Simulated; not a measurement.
**AlN: Se on a N site**

What does Se on a N site do to the electrons of AlN (P6_3/mmc host)? The defect is relaxed in a supercell and its densities are compared with the perfect crystal's.

Method: DFT PBE, scalar-relativistic, plane waves, PAW.

## Step 1: The system as given

It takes space group P6_3/mmc (No. 194, hexagonal). The conventional cell has a = 3.312 Å, b = 3.312 Å, c = 4.188 Å, α = 90.00°, β = 90.00°, γ = 120.00°. Al (site symmetry -6m2) has 5 N at 1.91 to 2.09 Å in its first shell of neighbours. N (site symmetry -6m2) has 5 Al at 1.91 to 2.09 Å in its first shell of neighbours.

Coordinates:

```
Al N
1.0
    -4.96817    2.86838    4.18756
     4.96817   -2.86838    4.18756
     4.96817    8.60513   -4.18756
Al N
24 24
Direct
  0.54167 0.37500 0.16667
  0.04167 0.87500 0.16667
  0.87500 0.20833 0.33333
  0.37500 0.70833 0.33333
  0.20833 0.04167 0.50000
  0.70833 0.54167 0.50000
  0.54167 0.87500 0.66667
  0.04167 0.37500 0.66667
  0.87500 0.70833 0.83333
  0.37500 0.20833 0.83333
  0.20833 0.54167 0.00000
  0.70833 0.04167 0.00000
  0.12500 0.29167 0.16667
  0.62500 0.79167 0.16667
  0.45833 0.12500 0.33333
  0.95833 0.62500 0.33333
  0.79167 0.95833 0.50000
  0.29167 0.45833 0.50000
  0.12500 0.79167 0.66667
  0.62500 0.29167 0.66667
  0.45833 0.62500 0.83333
  0.95833 0.12500 0.83333
  0.79167 0.45833 0.00000
  0.29167 0.95833 0.00000
  0.29167 0.12500 0.16667
  0.79167 0.62500 0.16667
  0.62500 0.95833 0.33333
  0.12500 0.45833 0.33333
  0.95833 0.79167 0.50000
  0.45833 0.29167 0.50000
  0.29167 0.62500 0.66667
  0.79167 0.12500 0.66667
  0.62500 0.45833 0.83333
  0.12500 0.95833 0.83333
  0.95833 0.29167 0.00000
  0.45833 0.79167 0.00000
  0.37500 0.54167 0.16667
  0.87500 0.04167 0.16667
  0.70833 0.37500 0.33333
  0.20833 0.87500 0.33333
  0.04167 0.20833 0.50000
  0.54167 0.70833 0.50000
  0.37500 0.04167 0.66667
  0.87500 0.54167 0.66667
  0.70833 0.87500 0.83333
  0.20833 0.37500 0.83333
  0.04167 0.70833 0.00000
  0.54167 0.20833 0.00000
```

The runs take a perfect supercell of 48 atoms; the defect goes to fractional position (0.292, 0.125, 0.167).

## Step 2: The perfect supercell

File input.yaml:

```yaml
crystal:
  lattice:
    - [-4.968174, 2.868376, 4.187563]
    - [4.968174, -2.868376, 4.187563]
    - [4.968174, 8.605129, -4.187563]
  atoms:
    - { symbol: Al, position: [0.541666, 0.375, 0.166667] }
    - { symbol: Al, position: [0.041666, 0.875, 0.166667] }
    - { symbol: Al, position: [0.875, 0.208334, 0.333333] }
    - { symbol: Al, position: [0.375, 0.708334, 0.333333] }
    - { symbol: Al, position: [0.208333, 0.041667, 0.5] }
    - { symbol: Al, position: [0.708333, 0.541667, 0.5] }
    - { symbol: Al, position: [0.541666, 0.875, 0.666667] }
    - { symbol: Al, position: [0.041666, 0.375, 0.666667] }
    - { symbol: Al, position: [0.875, 0.708334, 0.833333] }
    - { symbol: Al, position: [0.375, 0.208334, 0.833333] }
    - { symbol: Al, position: [0.208333, 0.541667, 0.0] }
    - { symbol: Al, position: [0.708333, 0.041667, 0.0] }
    - { symbol: Al, position: [0.125, 0.291666, 0.166667] }
    - { symbol: Al, position: [0.625, 0.791666, 0.166667] }
    - { symbol: Al, position: [0.458334, 0.125, 0.333333] }
    - { symbol: Al, position: [0.958334, 0.625, 0.333333] }
    - { symbol: Al, position: [0.791667, 0.958333, 0.5] }
    - { symbol: Al, position: [0.291667, 0.458333, 0.5] }
    - { symbol: Al, position: [0.125, 0.791666, 0.666667] }
    - { symbol: Al, position: [0.625, 0.291666, 0.666667] }
    - { symbol: Al, position: [0.458334, 0.625, 0.833333] }
    - { symbol: Al, position: [0.958334, 0.125, 0.833333] }
    - { symbol: Al, position: [0.791667, 0.458333, 0.0] }
    - { symbol: Al, position: [0.291667, 0.958333, 0.0] }
    - { symbol: "N", position: [0.291666, 0.125, 0.166667] }
    - { symbol: "N", position: [0.791666, 0.625, 0.166667] }
    - { symbol: "N", position: [0.625, 0.958334, 0.333333] }
    - { symbol: "N", position: [0.125, 0.458334, 0.333333] }
    - { symbol: "N", position: [0.958333, 0.791667, 0.5] }
    - { symbol: "N", position: [0.458333, 0.291667, 0.5] }
    - { symbol: "N", position: [0.291666, 0.625, 0.666667] }
    - { symbol: "N", position: [0.791666, 0.125, 0.666667] }
    - { symbol: "N", position: [0.625, 0.458334, 0.833333] }
    - { symbol: "N", position: [0.125, 0.958334, 0.833333] }
    - { symbol: "N", position: [0.958333, 0.291667, 0.0] }
    - { symbol: "N", position: [0.458333, 0.791667, 0.0] }
    - { symbol: "N", position: [0.375, 0.541666, 0.166667] }
    - { symbol: "N", position: [0.875, 0.041666, 0.166667] }
    - { symbol: "N", position: [0.708334, 0.375, 0.333333] }
    - { symbol: "N", position: [0.208334, 0.875, 0.333333] }
    - { symbol: "N", position: [0.041667, 0.208333, 0.5] }
    - { symbol: "N", position: [0.541667, 0.708333, 0.5] }
    - { symbol: "N", position: [0.375, 0.041666, 0.666667] }
    - { symbol: "N", position: [0.875, 0.541666, 0.666667] }
    - { symbol: "N", position: [0.708334, 0.875, 0.833333] }
    - { symbol: "N", position: [0.208334, 0.375, 0.833333] }
    - { symbol: "N", position: [0.041667, 0.708333, 0.0] }
    - { symbol: "N", position: [0.541667, 0.208333, 0.0] }
basis:
  ecutwfc: 420
  fft_grid_basis: typed
kpoints:
  mp_grid: { grid: [2, 2, 2] }
hamiltonian:
  xc: pbe
  pseudopotentials: { kind: paw }
scf:
  occupations: { method: gaussian, width: 0.05 }
output:
  forces: true
  stress: false
  eigenvalues: true
  bader: false
  write_density: true
  volumetric_format: npy
```

On the command line:

```
$ dft run input.yaml --threads 4 --pin off --max-ram 10240MiB --backend cpu --events-out ev --progress --plain --runs-dir out
```

The program printed (excerpt; [...] marks lines left out):

```text
Warning: the atoms were moved onto the symmetric positions of the space group found under crystal.symmetry.tolerance 1.0e-5 (fractional; no operation is sought that the atoms, as they stand in a round, miss by more than twice it, and no atom is moved by as much as it), and the run uses [...]
Warning: RAYON_NUM_THREADS=4 ignored (pool sized by the plan → 4); use --threads N
[...]
Pseudopotentials: kind: paw
Pseudopotential: Al, paw, valence charge 3, recommended cutoff 420 eV (normal), Al.paw
Pseudopotential: N, paw, valence charge 5, recommended cutoff 420 eV (normal), N.paw
Functional definition: PBE
[...]
Crystal: 48 atoms, lattice volume = 477.402 Å³
Basis set: ecut = 420 eV, 9295 PW (Γ), exchange–correlation on 96×96×150 points (8 copies of the dense FFT grid, shifted against one another)
[...]
SCF iter   1: F=—  HF=-22176.647932 eV  |F-HF|=—  |Δ(HF+E_count)|=         —  Δρ=2.41e-3  dr2=2.25e-2  ethr=1.77e-3  ⟨swp⟩=6.4  Hψ=3207  notcnv=0  defer=55
[...]
SCF iter   6: F=-22176.639448 eV  HF=-22176.639448 eV  |F-HF|=2.93e-9  |Δ(HF+E_count)|=   9.82e-8  Δρ=1.27e-6  dr2=4.49e-9  ethr=5.21e-11  ⟨swp⟩=10.6  Hψ=2481  notcnv=0
[...]
SCF converged after 6 iterations
Free energy (F): -22176.639448 eV
[...]
E sigma→0 (E₀):  -22176.639448 eV
Fermi energy:    10.629302 eV
[...]
--- Forces (eV/Å), atoms counted from 1 ---
  atom   1  Al     0.00031180    -0.00018002    -0.00000000
  atom   2  Al     0.00031180    -0.00018002    -0.00000000
  atom   3  Al     0.00031180    -0.00018002    -0.00000000
  atom   4  Al     0.00031180    -0.00018002     0.00000000
  atom   5  Al     0.00031180    -0.00018002     0.00000000
  atom   6  Al     0.00031180    -0.00018002    -0.00000000
  atom   7  Al     0.00031180    -0.00018002    -0.00000000
  atom   8  Al     0.00031180    -0.00018002    -0.00000000
[...]
--- Band table (eV; the first three rows and the last of 5) ---
[...]
```

Run time: 2.2 s. Hardware: 4 threads of Intel Xeon 6975P-C (Granite Rapids), shared host; peak memory 1.7 GiB.

## Step 3: Relaxing the defect cell

Atoms within 3.2 Å of the site are nudged at random by about 0.03 Å, and the nearest get small starting moments, so that symmetry and spin can break.

Edit input.yaml of step 2 so:

```diff
@@ -6,4 +6,4 @@
   atoms:
-    - { symbol: Al, position: [0.541666, 0.375, 0.166667] }
-    - { symbol: Al, position: [0.041666, 0.875, 0.166667] }
+    - { symbol: Al, position: [0.5377008425, 0.3707703775, 0.1654639879] }
+    - { symbol: Al, position: [0.0442698589, 0.8791010206, 0.1690622368] }
     - { symbol: Al, position: [0.875, 0.208334, 0.333333] }
@@ -18,5 +18,5 @@
     - { symbol: Al, position: [0.708333, 0.041667, 0.0] }
-    - { symbol: Al, position: [0.125, 0.291666, 0.166667] }
+    - { symbol: Al, position: [0.1189371333, 0.2914443677, 0.1659736319], spin: 0.5 }
     - { symbol: Al, position: [0.625, 0.791666, 0.166667] }
-    - { symbol: Al, position: [0.458334, 0.125, 0.333333] }
+    - { symbol: Al, position: [0.4628931991, 0.1237938562, 0.3310711064], spin: 0.5 }
     - { symbol: Al, position: [0.958334, 0.625, 0.333333] }
@@ -29,4 +29,4 @@
     - { symbol: Al, position: [0.791667, 0.458333, 0.0] }
-    - { symbol: Al, position: [0.291667, 0.958333, 0.0] }
-    - { symbol: "N", position: [0.291666, 0.125, 0.166667] }
+    - { symbol: Al, position: [0.2930908892, 0.9626228219, 0.0014977515], spin: 0.5 }
+    - { symbol: Se, position: [0.2827148428, 0.127704327, 0.1654112266], spin: 0.5 }
     - { symbol: "N", position: [0.791666, 0.625, 0.166667] }
@@ -42,6 +42,6 @@
     - { symbol: "N", position: [0.458333, 0.791667, 0.0] }
-    - { symbol: "N", position: [0.375, 0.541666, 0.166667] }
-    - { symbol: "N", position: [0.875, 0.041666, 0.166667] }
-    - { symbol: "N", position: [0.708334, 0.375, 0.333333] }
-    - { symbol: "N", position: [0.208334, 0.875, 0.333333] }
+    - { symbol: "N", position: [0.3813980251, 0.549896134, 0.1690447593] }
+    - { symbol: "N", position: [0.8865495918, 0.0500998373, 0.169674156] }
+    - { symbol: "N", position: [0.7057360323, 0.3772685636, 0.3273307099] }
+    - { symbol: "N", position: [0.2170731175, 0.8784571539, 0.3355495015] }
     - { symbol: "N", position: [0.041667, 0.208333, 0.5] }
@@ -52,4 +52,6 @@
     - { symbol: "N", position: [0.208334, 0.375, 0.833333] }
-    - { symbol: "N", position: [0.041667, 0.708333, 0.0] }
-    - { symbol: "N", position: [0.541667, 0.208333, 0.0] }
+    - { symbol: "N", position: [0.0420801381, 0.7087612355, 0.0031889395] }
+    - { symbol: "N", position: [0.544591322, 0.2031650957, -0.0018433392] }
+magnetization:
+  spin_polarized: true
 basis:
@@ -67,5 +69,10 @@
   stress: false
-  eigenvalues: true
+  eigenvalues: false
   bader: false
-  write_density: true
+  write_density: false
   volumetric_format: npy
+  populations: true
+relax:
+  adjacent_minimum: "off"
+  max_steps: 30
+  f_tol: 0.05
```

On the command line:

```
$ dft run input.yaml --threads 4 --pin off --max-ram 10240MiB --backend cpu --events-out ev --progress --plain --runs-dir out
```

The program printed:

```text
settings of this run that can trade accuracy for cost: output.eigenvalues: false. Do not mix this run's numbers with those of runs without the same settings; the input reference describes each key
Warning: RAYON_NUM_THREADS=4 ignored (pool sized by the plan → 4); use --threads N
Engine: dft, x86_64-unknown-linux-gnu
[... 2 set-up lines as earlier in the session ...]
Pseudopotential: Se, paw, valence charge 16, recommended cutoff 420 eV (normal), Se.paw
[... 2 set-up lines as earlier in the session ...]
  parameter kappa = 0.804
  parameter beta = 0.06672455060314922
  exchange = pbe_x(kappa = kappa, mu = beta*pi^2/3)
  correlation = pbe_c(beta = beta)
Crystal: 48 atoms, lattice volume = 477.402 Å³
Basis set: ecut = 420 eV, 9295 PW (Γ), exchange–correlation on 96×96×150 points (8 copies of the dense FFT grid, shifted against one another)
Bands: 151, of which v1, the nominal top of the filled ones, is band 102 counted from 1 (101 counted from 0)
Symmetry: 1 space group operations
Space group: P1 (ITA 1), of the structure as read, at distance tolerance 7.8e-5 Å
Magnetic group: BNS 1.1 (UNI 1), of the structure as read, at distance tolerance 7.8e-5 Å
k-points: 8
Non-local potential: Al, projectors of the file, l = 0: 2, l = 1: 2, l = 2: 1
Non-local potential: Se, projectors of the file, l = 0: 2, l = 1: 2, l = 2: 3, l = 3: 1
Non-local potential: N, projectors of the file, l = 0: 2, l = 1: 2, l = 2: 1
PAW form: soft (Blöchl's): semilocal exchange-correlation on the pseudo side does not see the compensation charge
PAW one-centre angular grid: Al, 110 points (default); XC on 64 Gauss nodes
PAW one-centre angular grid: Se, 590 points (default); XC on 64 Gauss nodes
PAW one-centre angular grid: N, 110 points (default); XC on 64 Gauss nodes
Initial density: superposition of atomic densities (chi_scale 0.1, normalization cell, long waves kept (reshape's long-wave potential 0.41 eV rms))
Starting moments: Σ|m| = 2 μB on 4 of 48 sites
Initial wavefunctions: pseudopotential atomic-orbital guess
Functional: x = pbe(κ = 0.804, μ = 0.2195149727645171), c = pbe(β = 0.06672455060314922)
SCF iter   1: F=—  HF=-27277.086616 eV  |F-HF|=—  |Δ(HF+E_count)|=         —  Δρ=6.64e-2 (↑6.58e-2 ↓6.64e-2)  dr2=1.01e2  dr2_m=3.69e-1  M=0.989 μB ∫|m|=1.054 μB  β_m=0.30  ethr=3.10e-3  ⟨swp⟩=6.7  Hψ=11594  notcnv=0  defer=343
preconditioner: auto → Kerker (q_TF=auto, 2.366 Å⁻¹)  [metal: Δε(μ)=0.013 eV  Ē_g=14.512 eV  σ=0.050 eV  W_gap=0.15  n_scr=104 (ndim 8)  ℏωp=23.6 eV  f_vac=0.000  D(μ)=8.54/eV (n_scr^D=36)]
spin=Collinear: Kerker preconditioning applied to the charge; magnetization (m = ρ↑ − ρ↓) channel mixes plain (no charge-response kernel on spin).
SCF iter   2: F=—  HF=-27257.076216 eV  |F-HF|=—  |Δ(HF+E_count)|=    2.00e1  Δρ=3.80e-2 (↑3.73e-2 ↓3.80e-2)  dr2=3.57e1  dr2_m=1.80e-1  M=0.997 μB ∫|m|=1.063 μB  β_m=0.30  ethr=3.10e-3  ⟨swp⟩=2.2  Hψ=4397  notcnv=0  defer=680
SCF iter   3: F=—  HF=-27247.412035 eV  |F-HF|=—  |Δ(HF+E_count)|=    9.66e0  Δρ=1.88e-2 (↑1.79e-2 ↓1.88e-2)  dr2=5.02e0  dr2_m=9.15e-2  M=0.880 μB ∫|m|=0.950 μB  β_m=0.30  ethr=3.10e-3  ⟨swp⟩=2.7  Hψ=3873  notcnv=0  defer=681
SCF iter   4: F=—  HF=-27246.382400 eV  |F-HF|=—  |Δ(HF+E_count)|=    1.03e0  Δρ=5.37e-3 (↑4.18e-3 ↓5.37e-3)  dr2=4.64e-1  dr2_m=5.84e-2  M=0.501 μB ∫|m|=0.582 μB  β_m=0.30  ethr=2.47e-3  ⟨swp⟩=2.1  Hψ=2904  notcnv=0  defer=678
SCF iter   5: F=—  HF=-27246.402527 eV  |F-HF|=—  |Δ(HF+E_count)|=   2.01e-2  Δρ=4.07e-3 (↑3.65e-3 ↓4.07e-3)  dr2=2.22e-1  dr2_m=3.51e-2  M=0.353 μB ∫|m|=0.431 μB  β_m=0.30  ethr=2.29e-4  ⟨swp⟩=2.4  Hψ=1870  notcnv=0  defer=678
SCF iter   6: F=—  HF=-27246.413118 eV  |F-HF|=—  |Δ(HF+E_count)|=   1.06e-2  Δρ=2.37e-3 (↑2.37e-3 ↓2.26e-3)  dr2=5.71e-2  dr2_m=2.04e-2  M=0.255 μB ∫|m|=0.331 μB  β_m=0.30  ethr=1.09e-4  ⟨swp⟩=2.9  Hψ=3637  notcnv=0  defer=692
[... 118 lines left out ...]
    - { symbol: Al, position: [0.12611788572009153, 0.7871132305843853, 0.6641000847276906] }
    - { symbol: Al, position: [0.6287101878033328, 0.2896946163036598, 0.6692762167743511] }
    - { symbol: Al, position: [0.45766859641038493, 0.6186870369532852, 0.8284412183567698] }
    - { symbol: Al, position: [0.9582006902018663, 0.12088602516649198, 0.8302720869880148] }
    - { symbol: Al, position: [0.7883411886322287, 0.4545477511316783, -0.008408355211586088] }
    - { symbol: Al, position: [0.283529802082641, 0.9250478181959582, -0.028898739825380382] }
    - { symbol: Se, position: [0.2908262176015157, 0.1341521139012904, 0.16668600143000453] }
    - { symbol: N, position: [0.7924969577396888, 0.6309831231802254, 0.16670379828594123] }
    - { symbol: N, position: [0.6363338847956682, 0.9607140073194453, 0.34202377227514197] }
    - { symbol: N, position: [0.12916359265927277, 0.4665569097011356, 0.3415485974402128] }
    - { symbol: N, position: [0.961670493005475, 0.7965687414966682, 0.5040330046260703] }
    - { symbol: N, position: [0.464039965694508, 0.29725744753341965, 0.5090308841925015] }
    - { symbol: N, position: [0.29364804606691153, 0.6253679236725753, 0.6665981603479159] }
    - { symbol: N, position: [0.7937543776719473, 0.12546974150442738, 0.6668091673938285] }
    - { symbol: N, position: [0.6243347351588597, 0.4592181969477346, 0.8293436340417216] }
    - { symbol: N, position: [0.12171894808441266, 0.9549140914535131, 0.8243556997719346] }
    - { symbol: N, position: [0.9543172713531507, 0.291705593570042, -0.008136066875978315] }
    - { symbol: N, position: [0.4610403953944898, 0.7853941532352394, -0.008621124974431016] }
    - { symbol: N, position: [0.38107986215964895, 0.5590375215452728, 0.1666983333888642] }
    - { symbol: N, position: [0.8628206090066468, 0.044650466585955895, 0.16670339324544392] }
    - { symbol: N, position: [0.7190470538200692, 0.38557483635720824, 0.3382452703323241] }
    - { symbol: N, position: [0.2098322829117743, 0.8742021865351767, 0.33911144819947897] }
    - { symbol: N, position: [0.04729881856047265, 0.2106732196005101, 0.5020995622203746] }
    - { symbol: N, position: [0.5445185256130298, 0.7071872444080127, 0.5017779751259823] }
    - { symbol: N, position: [0.37891355105855185, 0.040787363343004396, 0.66715818344928] }
    - { symbol: N, position: [0.8784526234413024, 0.5403234732973213, 0.6662187142220153] }
    - { symbol: N, position: [0.7119194549722399, 0.8752791126941468, 0.8313027483788722] }
    - { symbol: N, position: [0.20944251834651192, 0.3721085916880651, 0.8316188740991008] }
    - { symbol: N, position: [0.03741580385542653, 0.7017679198033364, -0.005731103443832458] }
    - { symbol: N, position: [0.5475051962743742, 0.2140281969888225, -0.004861582732374595] }
--- Löwdin populations: 48 sites ---
  site symbol       q [e]    m [muB]
     0     Al      2.0128     0.0000
     1     Al      2.0133     0.0000
     2     Al      1.8908    -0.0000
     3     Al      1.8905    -0.0000
     4     Al      1.8878     0.0000
     5     Al      1.8886     0.0000
     6     Al      1.8789     0.0000
     7     Al      1.8789     0.0000
     8     Al      1.8878     0.0000
     9     Al      1.8886     0.0000
    10     Al      1.8905    -0.0000
    11     Al      1.8908    -0.0000
    12     Al      2.0409    -0.0000
    13     Al      1.8913    -0.0000
    14     Al      1.9931     0.0000
    15     Al      1.8970    -0.0000
    16     Al      1.8788     0.0000
    17     Al      1.8698    -0.0000
    18     Al      1.8813    -0.0000
    19     Al      1.8813    -0.0000
    20     Al      1.8788     0.0000
    21     Al      1.8698    -0.0000
    22     Al      1.8970    -0.0000
    23     Al      1.9931     0.0000
    24     Se     16.1499    -0.0000
    25      N      6.0497    -0.0000
    26      N      6.0529     0.0000
    27      N      6.0488    -0.0000
    28      N      6.0583    -0.0000
    29      N      6.0565    -0.0000
    30      N      6.0513    -0.0000
    31      N      6.0513    -0.0000
    32      N      6.0583    -0.0000
    33      N      6.0565    -0.0000
    34      N      6.0488    -0.0000
    35      N      6.0529     0.0000
    36      N      6.0320     0.0000
    37      N      6.0268     0.0000
    38      N      6.0338    -0.0000
    39      N      6.0317    -0.0000
    40      N      6.0475     0.0000
    41      N      6.0456     0.0000
    42      N      6.0484    -0.0000
    43      N      6.0484    -0.0000
    44      N      6.0475     0.0000
    45      N      6.0456     0.0000
    46      N      6.0317    -0.0000
    47      N      6.0338    -0.0000
  spilling = 0.009460 (of n_electrons = 203.000000)
settings of this run that can trade accuracy for cost: output.eigenvalues: false. Do not mix this run's numbers with those of runs without the same settings; the input reference describes each key
```

Wall time 64 s (4 threads of Intel Xeon 6975P-C (Granite Rapids), shared host); peak memory 2.3 GiB.

```
step  energy from step 1 (eV)  largest force component (eV/Å)
   1                    0.000                          12.302
   2                   -5.971                           3.650
   3                   -7.222                           1.010
   4                   -7.522                           0.167
   5                   -7.527                           0.106
   6                   -7.532                           0.040
```

(Continued in part 2 of 4.)
